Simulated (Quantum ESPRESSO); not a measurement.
**YIn in Quantum ESPRESSO: tuning ranks**

The system is YIn.

```
In Y
1.0
     3.81000    0.00000    0.00000
     0.00000    3.81000    0.00000
     0.00000    0.00000    3.81000
In Y
1 1
Direct
  0.99516 0.98484 0.99626
  0.47674 0.49649 0.50379
```

The cell isn't the ideal one: atoms moved at random, drawn with an rms of 0.1 Å.

* Program: Quantum ESPRESSO 7.5
* Task: single point
* Functional: PBEsol
* Potentials or basis: PseudoDojo 0.5 SR PBE standard
* Cutoff: 980 eV
* Density cutoff: 3918 eV
* k mesh: 7 × 7 × 7
* Occupations: cold, width 0.1 eV
* Spin: no spin polarisation

These are the settings of the first run; the series varies ranks, with any setting tied to it.

Hardware: Arm Neoverse N1.

```
ranks  energy less the last converged row (meV/atom)  SCF cycles  wall time (s)
   56                                           0.00           8            7.5
   48                                           0.00           8            8.2
   28                                           0.00           8             12
   16                                           0.00           8             19
    8                                           0.00           8             35
    4                                           0.00           8             59
    2                                           0.00           9            120
    1                                           0.00           8            220
```

Fastest here: 56 (7.5 s), level within noise with 48; slowest of those that converged: 1 (220 s). These are single runs, one after another on one machine, so differences under about a fifth mean little.
